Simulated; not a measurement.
# LiFeCuS2: a relaxation

The task: find the equilibrium cell of LiFeCuS2.

Computed with an electronic-structure code (DFT PBEsol, scalar-relativistic, plane waves, PAW, unless a step's input says otherwise).

2 further runs of the same task are left out: 2 set aside as unsound or not needed.

## (1) The structure to begin with

The structure is trigonal, space group P3m1 (No. 156). The conventional cell has a = 3.807 Å, b = 3.807 Å, c = 6.258 Å, α = 90.00°, β = 90.00°, γ = 120.00°. Li (site symmetry 3m) has 6 S at 2.64 to 2.72 Å in its first shell of neighbours. Fe (site symmetry 3m) is surrounded by 4 S at 2.35 Å. Cu (site symmetry 3m) has 4 S at 2.31 to 2.46 Å in its first shell of neighbours. S (site symmetry 3m) has 3 Cu at 2.31 Å and 1 Fe at 2.35 Å and 3 Li at 2.64 Å in its first shell of neighbours. Around S (site symmetry 3m) lie 3 Fe at 2.35 Å and 1 Cu at 2.46 Å and 3 Li at 2.72 Å.

Coordinates:

```xyz
5
Lattice="3.8075 0.0000 0.0000 -1.9037 3.2974 0.0000 0.0000 0.0000 6.2580" Properties=species:S:1:pos:R:3 pbc="T T T"
Li    0.0000    2.1982    0.0774
Fe    1.9037    1.0991    3.8950
Cu    0.0000    0.0000    2.2698
S     1.9037    1.0991    1.5468
S     0.0000    0.0000    4.7270
```

The structure comes from the Materials Project (structure only).

## (2) Quick check of gap, pressure and forces

The input, input.yaml:

```yaml
crystal:
  lattice:
    - [3.8074599273, 0.0, 0.0]
    - [-1.9037299637, 3.297357021, 0.0]
    - [0.0, 0.0, 6.257958]
  atoms:
    - { symbol: Li, position: [0.33333333, 0.66666667, 0.012363] }
    - { symbol: Fe, position: [0.66666667, 0.33333333, 0.6224], spin: 4.0 }
    - { symbol: Cu, position: [0.0, 0.0, 0.362714] }
    - { symbol: S, position: [0.66666667, 0.33333333, 0.247168] }
    - { symbol: S, position: [0.0, 0.0, 0.755355] }
basis:
  ecutwfc: 420
kpoints:
  mp_grid: { grid: [6, 6, 4] }
hamiltonian:
  xc: pbesol
scf:
  occupations: { method: gaussian, width: 0.1 }
  lower_state_search: "off"
output:
  forces: true
  stress: true
  eigenvalues: true
  populations: true
magnetization:
  spin_polarized: true
```

On the command line:

```bash
> dft run input.yaml --threads 1 --pin off --max-ram 2560MiB --backend cpu --events-out ev --progress --plain --runs-dir out
```

The log of the run (excerpt; [...] marks lines left out):

```text
Warning: RAYON_NUM_THREADS=1 ignored (pool sized by the plan → 1); use --threads N
[...]
Pseudopotentials: kind: paw
Pseudopotential: Li, paw, valence charge 3, recommended cutoff 420 eV (normal), Li.paw
Pseudopotential: Fe, paw, valence charge 16, recommended cutoff 420 eV (normal), Fe.paw
Pseudopotential: Cu, paw, valence charge 19, recommended cutoff 420 eV (normal), Cu.paw
Pseudopotential: S, paw, valence charge 6, recommended cutoff 420 eV (normal), S.paw
Functional definition: PBEsol
[...]
Crystal: 5 atoms, lattice volume = 78.566 Å³
Basis set: ecut = 420 eV, 1521 PW (Γ), exchange–correlation on 54×54×90 points (8 copies of the dense FFT grid, shifted against one another)
Bands: 33, of which v1, the nominal top of the filled ones, is band 25 counted from 1 (24 counted from 0)
Symmetry: 6 space group operations
Space group: P3m1 (ITA 156), of the structure as read, at distance tolerance 4.3e-5 Å
Magnetic group: BNS 156.49 (UNI 1279), of the structure as read, at distance tolerance 4.3e-5 Å
k-points: 24 of 144 (time reversal used)
[...]
Starting moments: Σ|m| = 4 μB on 1 of 5 sites
[...]
SCF iter   1: F=—  HF=-13015.113675 eV  |F-HF|=—  |Δ(HF+E_count)|=         —  Δρ=2.07e-1 (↑6.68e-2 ↓2.07e-1)  dr2=5.54e1  dr2_m=6.19e0  M=1.946 μB ∫|m|=1.989 μB  β_m=0.30  ethr=3.10e-3  ⟨swp⟩=5.6  Hψ=6215  notcnv=0
[...]
SCF converged after 17 iterations
Magnetization: 3.9610 μB (26.9805 up, 23.0195 down)
Absolute magnetization: 4.0165 μB (∫|ρ↑−ρ↓|, with the PAW one-centre terms)
Spin contamination: 0.0382 ħ² per cell (⟨S²⟩ above its minimum at these occupations)
Per-site moments (μB) at R_I (Å): [(0.01666163318044907, 1.0907007204993906), (3.0824046565638725, 0.9686267647055998), (0.18756128985493178, 0.9545697399253824), (0.12866275438827407, 0.9545697399253824), (0.1897922349056947, 0.9695521808020843)]
Free energy (F): -13013.116114 eV
[...]
E sigma→0 (E₀):  -13013.110816 eV
Entropy (-TS):   -0.010597 eV (-2.119 meV/atom)
Fermi energy:    9.036431 eV
[...]
--- Forces (eV/Å), atoms counted from 1 ---
  atom   1  Li    -0.00000000    -0.00000000    -0.01686683
  atom   2  Fe     0.00000000     0.00000000    -0.11938384
  atom   3  Cu     0.00000000     0.00000000     0.14667598
  atom   4  S      0.00000000    -0.00000000     0.35468190
  atom   5  S     -0.00000000    -0.00000000    -0.36511905
[...]
--- Stress (GPa, compression-positive) ---
       -4.172835       0.000000      -0.000000
        0.000000      -4.172835       0.000000
       -0.000000       0.000000      -3.755459
  P = ⅓ Tr σ = -4.0337 GPa (-40.337 kbar)
--- Band table (eV; the first three rows and the last of 48) ---
[...]
--- Löwdin populations: 5 sites ---
  site symbol       q [e]    m [muB]
     0     Li      2.3698     0.0058
     1     Fe     15.2567     3.1672
     2     Cu     18.3860     0.1435
     3      S      6.7590     0.2552
     4      S      6.7058     0.3949
  spilling = 0.010455 (of n_electrons = 50.000000)
```

Wall time 38 s (1 thread of Arm Neoverse N1, shared host); peak memory 0.42 GiB.

By site:

| atom | moment in the atom's sphere (μB) | Löwdin electrons |
| --- | --- | --- |
| Li1 | 0.02 | 2.37 |
| Fe2 | 3.08 | 15.26 |
| Cu3 | 0.19 | 18.39 |
| S4 | 0.13 | 6.76 |
| S5 | 0.19 | 6.71 |

The Löwdin counts miss 0.52 of the 50 electrons, which the atomic orbitals do not span, so they are no charges.

From the probe: pressure -4.0 GPa, largest force 0.37 eV/Å, gap on this mesh none (metal). The gap decides the next run's mesh: 12×12×6 points.

## (3) Relaxing cell and atoms

The input, input.yaml:

```yaml
crystal:
  lattice:
    - [3.8074599273, 0.0, 0.0]
    - [-1.9037299637, 3.297357021, 0.0]
    - [0.0, 0.0, 6.257958]
  atoms:
    - { symbol: Li, position: [0.33333333, 0.66666667, 0.012363] }
    - { symbol: Fe, position: [0.66666667, 0.33333333, 0.6224], spin: 3.39 }
    - { symbol: Cu, position: [0.0, 0.0, 0.362714], spin: 0.21 }
    - { symbol: S, position: [0.66666667, 0.33333333, 0.247168], spin: 0.14 }
    - { symbol: S, position: [0.0, 0.0, 0.755355], spin: 0.21 }
basis:
  ecutwfc: 420
kpoints:
  mp_grid: { grid: [12, 12, 6] }
hamiltonian:
  xc: pbesol
scf:
  occupations: { method: gaussian, width: 0.1 }
output:
  forces: true
  stress: true
  eigenvalues: true
  populations: true
magnetization:
  spin_polarized: true
relax:
  adjacent_minimum: "off"
  f_tol: 0.005
  max_steps: 80
  cell: { stress_tol: 0.05 }
```

On the command line:

```bash
> dft run input.yaml --threads 1 --pin off --max-ram 2560MiB --backend cpu --events-out ev --progress --plain --runs-dir out
```

The log of the run:

```text
Warning: RAYON_NUM_THREADS=1 ignored (pool sized by the plan → 1); use --threads N
Engine: dft, aarch64-unknown-linux-gnu
Pseudopotentials: kind: paw
Pseudopotential: Li, paw, valence charge 3, recommended cutoff 420 eV (normal), Li.paw
Pseudopotential: Fe, paw, valence charge 16, recommended cutoff 420 eV (normal), Fe.paw
Pseudopotential: Cu, paw, valence charge 19, recommended cutoff 420 eV (normal), Cu.paw
Pseudopotential: S, paw, valence charge 6, recommended cutoff 420 eV (normal), S.paw
Functional definition: PBEsol
  exchange = pbesol_x
  correlation = pbesol_c
Crystal: 5 atoms, lattice volume = 78.566 Å³
Basis set: ecut = 420 eV, 1521 PW (Γ), exchange–correlation on 54×54×90 points (8 copies of the dense FFT grid, shifted against one another)
Bands: 33, of which v1, the nominal top of the filled ones, is band 25 counted from 1 (24 counted from 0)
Symmetry: 6 space group operations
Space group: P3m1 (ITA 156), of the structure as read, at distance tolerance 4.3e-5 Å
Magnetic group: BNS 156.49 (UNI 1279), of the structure as read, at distance tolerance 4.3e-5 Å
k-points: 100 of 864 (time reversal used)
Non-local potential: Li, projectors of the file, l = 0: 3, l = 1: 2, l = 2: 1
Non-local potential: Fe, projectors of the file, l = 0: 3, l = 1: 2, l = 2: 3, l = 3: 1
Non-local potential: Cu, projectors of the file, l = 0: 3, l = 1: 2, l = 2: 3, l = 3: 1
Non-local potential: S, projectors of the file, l = 0: 2, l = 1: 2, l = 2: 2
PAW form: soft (Blöchl's): semilocal exchange-correlation on the pseudo side does not see the compensation charge
PAW frozen core: Fe, regenerated for the run's functional, and the local potential with it (the file was generated under x = pbe(κ = 0.804, μ = 0.2195149727645171), c = pbe(β = 0.06672455060314922))
PAW frozen core: Cu, regenerated for the run's functional, and the local potential with it (the file was generated under x = pbe(κ = 0.804, μ = 0.2195149727645171), c = pbe(β = 0.06672455060314922))
PAW frozen core: S, regenerated for the run's functional, and the local potential with it (the file was generated under x = pbe(κ = 0.804, μ = 0.2195149727645171), c = pbe(β = 0.06672455060314922))
PAW one-centre angular grid: Li, 110 points (default); XC on 64 Gauss nodes
PAW one-centre angular grid: Fe, 590 points (default); XC on 64 Gauss nodes
PAW one-centre angular grid: Cu, 590 points (default); XC on 64 Gauss nodes
PAW one-centre angular grid: S, 110 points (default); XC on 64 Gauss nodes
Initial density: superposition of atomic densities (chi_scale 0.1, normalization cell, long waves kept (reshape's long-wave potential 0.05 eV rms))
Starting moments: Σ|m| = 3.95 μB on 4 of 5 sites
Initial wavefunctions: pseudopotential atomic-orbital guess
Functional: x = pbesol(κ = 0.804, μ = 0.12345679012345678), c = pbesol(β = 0.046)
SCF iter   1: F=—  HF=-13011.195432 eV  |F-HF|=—  |Δ(HF+E_count)|=         —  Δρ=3.28e-2 (↑3.07e-2 ↓3.28e-2)  dr2=2.72e0  dr2_m=1.02e-1  M=3.766 μB ∫|m|=3.774 μB  β_m=0.30  ethr=3.10e-3  ⟨swp⟩=5.6  Hψ=26058  notcnv=0
Mixer restart at iter 1: flushing history
preconditioner: auto → Kerker (q_TF=auto, 2.530 Å⁻¹)  [metal: Δε(μ)=0.002 eV  Ē_g=8.357 eV  σ=0.100 eV  W_gap=0.01  n_scr=22 (ndim 8)  ℏωp=23.7 eV  f_vac=0.000  D(μ)=2.96/eV (n_scr^D=22)]
spin=Collinear: Kerker preconditioning applied to the charge; magnetization (m = ρ↑ − ρ↓) channel mixes plain (no charge-response kernel on spin).
SCF iter   2: F=—  HF=-13012.145319 eV  |F-HF|=—  |Δ(HF+E_count)|=   9.50e-1  Δρ=1.35e-2 (↑1.35e-2 ↓1.35e-2)  dr2=4.75e-1  dr2_m=4.20e-2  M=3.817 μB ∫|m|=3.831 μB  β_m=0.37  ethr=3.10e-3  ⟨swp⟩=2.4  Hψ=12155  notcnv=0  defer=452
SCF iter   3: F=—  HF=-13012.738950 eV  |F-HF|=—  |Δ(HF+E_count)|=   5.94e-1  Δρ=1.79e-2 (↑6.81e-3 ↓1.79e-2)  dr2=4.62e-1  dr2_m=3.45e-2  M=3.849 μB ∫|m|=3.874 μB  β_m=0.42  ethr=9.49e-4  ⟨swp⟩=2.2  Hψ=10249  notcnv=0  defer=452
SCF iter   4: F=—  HF=-13013.057330 eV  |F-HF|=—  |Δ(HF+E_count)|=   3.18e-1  Δρ=5.50e-3 (↑5.50e-3 ↓4.77e-3)  dr2=6.76e-2  dr2_m=6.60e-3  M=3.893 μB ∫|m|=3.928 μB  β_m=0.49  ethr=9.25e-4  ⟨swp⟩=2.0  Hψ=10024  notcnv=0  defer=451
SCF iter   5: F=—  HF=-13013.102023 eV  |F-HF|=—  |Δ(HF+E_count)|=         —  Δρ=4.52e-3 (↑2.95e-3 ↓4.52e-3)  dr2=3.66e-2  dr2_m=2.75e-3  M=3.969 μB ∫|m|=4.021 μB  β_m=0.49  ethr=1.35e-4  ⟨swp⟩=2.0  Hψ=11082  notcnv=0  defer=450
Mixer restart at iter 5: flushing history
SCF iter   6: F=—  HF=-13013.113737 eV  |F-HF|=—  |Δ(HF+E_count)|=   1.17e-2  Δρ=3.21e-3 (↑2.12e-3 ↓3.21e-3)  dr2=1.49e-2  dr2_m=2.48e-3  M=3.975 μB ∫|m|=4.028 μB  β_m=0.74  ethr=7.33e-5  ⟨swp⟩=2.2  Hψ=9332  notcnv=0  defer=450
SCF iter   7: F=—  HF=-13013.120882 eV  |F-HF|=—  |Δ(HF+E_count)|=   7.14e-3  Δρ=2.34e-3 (↑1.91e-3 ↓2.34e-3)  dr2=8.84e-3  dr2_m=6.27e-5  M=3.979 μB ∫|m|=4.034 μB  β_m=0.64  ethr=2.98e-5  ⟨swp⟩=2.0  Hψ=10131  notcnv=0  defer=454
SCF iter   8: F=—  HF=-13013.118988 eV  |F-HF|=—  |Δ(HF+E_count)|=   1.89e-3  Δρ=2.07e-3 (↑1.17e-3 ↓2.07e-3)  dr2=6.91e-3  dr2_m=2.09e-4  M=3.979 μB ∫|m|=4.034 μB  β_m=0.53  ethr=1.77e-5  ⟨swp⟩=2.0  Hψ=12366  notcnv=0  defer=454
SCF iter   9: F=—  HF=-13013.118093 eV  |F-HF|=—  |Δ(HF+E_count)|=   8.96e-4  Δρ=9.28e-4 (↑6.07e-4 ↓9.28e-4)  dr2=1.28e-3  dr2_m=4.05e-5  M=3.976 μB ∫|m|=4.030 μB  β_m=0.48  ethr=1.38e-5  ⟨swp⟩=2.0  Hψ=8394  notcnv=0  defer=454
SCF iter  10: F=—  HF=-13013.118405 eV  |F-HF|=—  |Δ(HF+E_count)|=   3.12e-4  Δρ=4.58e-4 (↑2.05e-4 ↓4.58e-4)  dr2=2.98e-4  dr2_m=2.34e-5  M=3.975 μB ∫|m|=4.029 μB  β_m=0.74  ethr=2.56e-6  ⟨swp⟩=2.4  Hψ=9750  notcnv=0  defer=454
SCF iter  11: F=—  HF=-13013.118554 eV  |F-HF|=—  |Δ(HF+E_count)|=   1.50e-4  Δρ=1.12e-4 (↑7.24e-5 ↓1.12e-4)  dr2=3.05e-5  dr2_m=8.67e-7  M=3.973 μB ∫|m|=4.028 μB  β_m=0.87  ethr=5.96e-7  ⟨swp⟩=2.4  Hψ=10179  notcnv=0  defer=454
SCF iter  12: F=—  HF=-13013.118563 eV  |F-HF|=—  |Δ(HF+E_count)|=   8.34e-6  Δρ=7.43e-5 (↑3.72e-5 ↓7.43e-5)  dr2=8.81e-6  dr2_m=3.49e-7  M=3.973 μB ∫|m|=4.027 μB  β_m=0.88  ethr=6.11e-8  ⟨swp⟩=2.0  Hψ=8516  notcnv=0  defer=453
SCF iter  13: F=—  HF=-13013.118563 eV  |F-HF|=—  |Δ(HF+E_count)|=   1.48e-7  Δρ=2.70e-5 (↑8.96e-6 ↓2.70e-5)  dr2=1.14e-6  dr2_m=9.89e-8  M=3.973 μB ∫|m|=4.028 μB  β_m=0.94  ethr=1.76e-8  ⟨swp⟩=2.0  Hψ=7888  notcnv=0  defer=454
SCF iter  14: F=—  HF=-13013.118563 eV  |F-HF|=—  |Δ(HF+E_count)|=   1.87e-7  Δρ=8.17e-6 (↑5.33e-6 ↓8.17e-6)  dr2=1.21e-7  dr2_m=1.03e-8  M=3.973 μB ∫|m|=4.028 μB  β_m=0.97  ethr=2.28e-9  ⟨swp⟩=2.0  Hψ=9164  notcnv=0  defer=454
SCF iter  15: F=-13013.118563 eV  HF=-13013.118563 eV  |F-HF|=2.23e-8  |Δ(HF+E_count)|=   8.89e-9  Δρ=2.05e-6 (↑2.05e-6 ↓1.77e-6)  dr2=3.23e-8  dr2_m=6.33e-10  M=3.973 μB ∫|m|=4.028 μB  ethr=2.00e-10  ⟨swp⟩=7.3  Hψ=27089  notcnv=0
SCF 1 converged in 15 iterations: F = -13013.118563 eV  dr2 = 3.23e-8
relax step   1: F+E_penalty+E_count = -13013.11856303 eV  Δ(F+E_penalty+E_count) = +0.000e0 eV  max|allowed force component| = 3.607e-1 eV/Å  Δτ_max = 0.0000 Å  P = -3.995 GPa  Ω = 78.566 Å³  (15 SCF iters, dr2 threshold 1.00e-7 eV, accepted)
[... from here on, the SCF cycles and remarks between the steps are left out ...]
relax step   2: F+E_penalty+E_count = -13013.16264981 eV  Δ(F+E_penalty+E_count) = -4.409e-2 eV  max|allowed force component| = 2.575e-1 eV/Å  Δτ_max = 0.0142 Å  P = -1.967 GPa  Ω = 76.147 Å³  energy of the carried Pulay correction = +5.773e-4 eV  (10 SCF iters, dr2 threshold 5.00e-7 eV, accepted)
relax step   3: F+E_penalty+E_count = -13013.17792499 eV  Δ(F+E_penalty+E_count) = -1.528e-2 eV  max|allowed force component| = 8.411e-2 eV/Å  Δτ_max = 0.0280 Å  P = +0.123 GPa  Ω = 74.655 Å³  energy of the carried Pulay correction = +9.422e-4 eV  (10 SCF iters, dr2 threshold 5.00e-7 eV, accepted)
relax step   4: F+E_penalty+E_count = -13013.17868764 eV  Δ(F+E_penalty+E_count) = -7.626e-4 eV  max|allowed force component| = 3.135e-2 eV/Å  Δτ_max = 0.0091 Å  P = +0.031 GPa  Ω = 74.491 Å³  energy of the carried Pulay correction = +9.830e-4 eV  (8 SCF iters, dr2 threshold 4.42e-7 eV, accepted)
relax step   5: F+E_penalty+E_count = -13013.17878202 eV  Δ(F+E_penalty+E_count) = -9.438e-5 eV  max|allowed force component| = 7.968e-3 eV/Å  Δτ_max = 0.0072 Å  P = -0.022 GPa  Ω = 74.605 Å³  energy of the carried Pulay correction = +9.547e-4 eV  (9 SCF iters, dr2 threshold 6.14e-8 eV, accepted)
relax step   6: F+E_penalty+E_count = -13013.17880798 eV  Δ(F+E_penalty+E_count) = -2.596e-5 eV  max|allowed force component| = 2.600e-3 eV/Å  Δτ_max = 0.0024 Å  P = +0.007 GPa  Ω = 74.554 Å³  energy of the carried Pulay correction = +9.673e-4 eV  (9 SCF iters, dr2 threshold 3.97e-9 eV, accepted)
relax step   7: F+E_penalty+E_count = -13013.17780366 eV  Δ(F+E_penalty+E_count) = +1.004e-3 eV  max|allowed force component| = 2.712e-3 eV/Å  Δτ_max = 0.0000 Å  P = +0.011 GPa  Ω = 74.554 Å³  stress off target by 1.45e-2 GPa  SCF on the basis re-selected at this cell (its energy is not comparable with the rows above)  (10 SCF iters)
basis re-selected at this cell: Δ(F+E_penalty+E_count) = +1.004e-3 eV, ΔP = +0.005 GPa vs the last step (what re-selecting the basis moved, of the pressure what is left beyond the Pulay correction that the steps carried, after the strain that the cell walked since its last selection, with what the two solves' SCF thresholds leave and, on support functions, any second-order correction that the steps lacked; it is no measure of the basis error at this ecutwfc). The dense FFT grid was sized anew with the basis: this SCF ran on 25×25×45 points, the steps before it on 27×27×45, so part of this shift can come from that change (see relax.cell in the input reference). This SCF's stress stands 1.45e-2 GPa from its target on what of the cell is left free (relax.cell.stress_tol is 5.00e-2 GPa) and its largest allowed force component is 2.71e-3 eV/Å (relax.f_tol is 5.00e-3 eV/Å): within both
SCF converged after 10 iterations
Magnetization: 3.8172 μB (26.9086 up, 23.0914 down)
Absolute magnetization: 3.8696 μB (∫|ρ↑−ρ↓|, with the PAW one-centre terms)
Spin contamination: 0.0448 ħ² per cell (⟨S²⟩ above its minimum at these occupations)
Per-site moments (μB) at R_I (Å): [(0.019119979141555023, 1.0791913787022835), (2.9335787351011033, 0.949476536915127), (0.1930026615110787, 0.9403658072695034), (0.12842015777637594, 0.9403658072695034), (0.17134376596301823, 0.949476536915127)]
Free energy (F): -13013.177804 eV
Harris-Foulkes:  -13013.177804 eV  (|F-HF|=3.64e-12)
Internal energy: -13013.165285 eV  (E = F + TS)
E sigma→0 (E₀):  -13013.171544 eV
Entropy (-TS):   -0.012519 eV (-2.504 meV/atom)
Fermi energy:    9.748349 eV
--- Per-component energies (eV) ---
  E_band       = -892.730607
  E_kinetic    = 885.504238
  E_local      = -9881.101781  (includes V_loc(G=0)·N_el)
  E_nonlocal   = 646.341078
  E_hartree    = 4344.940899
  E_xc         = -408.396293
  E_vxc        = -454.622221  (∫ρ·V_xc dr)
  E_paw        = -4155.605750  (= ΣΔE_a)
  E_vpaw       = -778.734702  (= ΣTr[D̂ρ^β])
  E_aug_tail   = 0.001121  (compensation charges beyond the density's cutoff)
  E_ewald      = -4445.358098
  E_core_change = 0.509302  (= ΣΔE_core)
  E_smearing   = -0.012519  (= −TS)
  E_closure    = -0.000000  (closes the sum)
  Σ components = -13013.177804   (vs F -13013.177804, Δ=0.00e0)
--- Forces (eV/Å), atoms counted from 1 ---
  atom   1  Li    -0.00000000    -0.00000000    -0.00197634
  atom   2  Fe     0.00000000     0.00000000     0.00028469
  atom   3  Cu     0.00000000     0.00000000     0.00271209
  atom   4  S     -0.00000000     0.00000000    -0.00138443
  atom   5  S     -0.00000000     0.00000000     0.00036376
  max |Σ_I F_I| component: 2.27e-7 eV/Å
--- Stress (GPa, compression-positive) ---
        0.009558       0.000000      -0.000000
        0.000000       0.009558       0.000000
       -0.000000       0.000000       0.014462
  P = ⅓ Tr σ = 0.0112 GPa (0.112 kbar)
--- Band table (eV; the first three rows and the last of 200) ---
  k-point 0 ↑: bands = ["-102.8046", "-78.9624", "-60.4178", "-60.3022", "-60.3022", "-45.2025", "-45.1432", "-45.1432", "-36.0570", "-5.0477", "-4.0642", "3.1402", "4.5702", "4.5702", "4.8358", "4.9190", "4.9190", "6.2707", "6.2707", "7.0518", "7.2723", "7.2723", "9.3690", "9.3690", "9.8400", "9.9334", "9.9334", "11.4562", "12.3879", "15.3851", "15.3851", "15.4481", "16.0548"]
[... 3 lines left out ...]
--- Relaxed structure (6 steps of the walk, 6 accepted, 1 SCFs on fresh bases) ---
  F+E_penalty+E_count = -13013.17780366 eV   max|allowed force component| = 2.712e-3 eV/Å   (the final SCF, on the basis selected at the relaxed cell)
  cell:  # Å, volume = 74.5538 Å³
    - [3.731503031649708, 2.8291625346674556e-11, -7.807284132247679e-18]
    - [-1.8657515158493554, 3.2315764196931496, 3.9036420661751024e-18]
    - [-1.283208677860547e-17, 1.5477156230248744e-33, 6.182608644376926]
  atoms:
    - { symbol: Li, position: [0.3333333333333333, 0.6666666666666666, 0.008077311247819428] }
    - { symbol: Fe, position: [0.6666666666666667, 0.33333333333333337, 0.6219862828712301] }
    - { symbol: Cu, position: [1.8395790034543033e-17, -3.700743411971156e-17, 0.36871498459228] }
    - { symbol: S, position: [0.6666666666666667, 0.33333333333333337, 0.24815924800245767] }
    - { symbol: S, position: [1.752201213527108e-17, -3.700743411970391e-17, 0.7530621732862126] }
--- Löwdin populations: 5 sites ---
  site symbol       q [e]    m [muB]
     0     Li      2.3694     0.0073
     1     Fe     15.3141     3.0208
     2     Cu     18.3655     0.1477
     3      S      6.7410     0.2616
     4      S      6.6550     0.3806
  spilling = 0.011101 (of n_electrons = 50.000000)
```

Run time: 14 min. Hardware: 1 thread of Arm Neoverse N1, shared host; peak memory 0.69 GiB.

Step by step:

```csv
step,energy from step 1 (eV/cell),largest force component (eV/Å),pressure (GPa),volume (Å³)
1,0.0000,0.3607,-3.99,78.57
2,-0.0441,0.2575,-1.97,76.15
3,-0.0594,0.0841,0.12,74.66
4,-0.0601,0.0314,0.03,74.49
5,-0.0602,0.0080,-0.02,74.60
6,-0.0602,0.0026,0.01,74.55
7,-0.0592,0.0027,0.01,74.55
```

Step 1 is the start. Step 7 repeats the geometry before it on a plane-wave basis chosen anew for that cell, so its energy need not be comparable with the rows above.

|  | before | after | change |
| --- | --- | --- | --- |
| a (Å) | 3.807 | 3.732 | -2.0 % |
| b (Å) | 3.807 | 3.732 | -2.0 % |
| c (Å) | 6.258 | 6.183 | -1.2 % |
| volume (Å³/atom) | 15.71 | 14.91 | -5.1 % |
| shortest distance (Å) | 2.314 | 2.280 | -1.5 % |
| space group (0.01 Å) | P3m1 | P3m1 | same |

Forces and stress were held to the start's 6 operations: a distortion of lower symmetry was not tested.

Per atom:

```csv
atom,moment in the atom's sphere (μB),Löwdin electrons
Li1,0.02,2.37
Fe2,2.93,15.31
Cu3,0.19,18.37
S4,0.13,6.74
S5,0.17,6.66
```

The Löwdin counts miss 0.55 of the 50 electrons, which the atomic orbitals do not span, so they are no charges.

(Continued in part 2 of 2.)
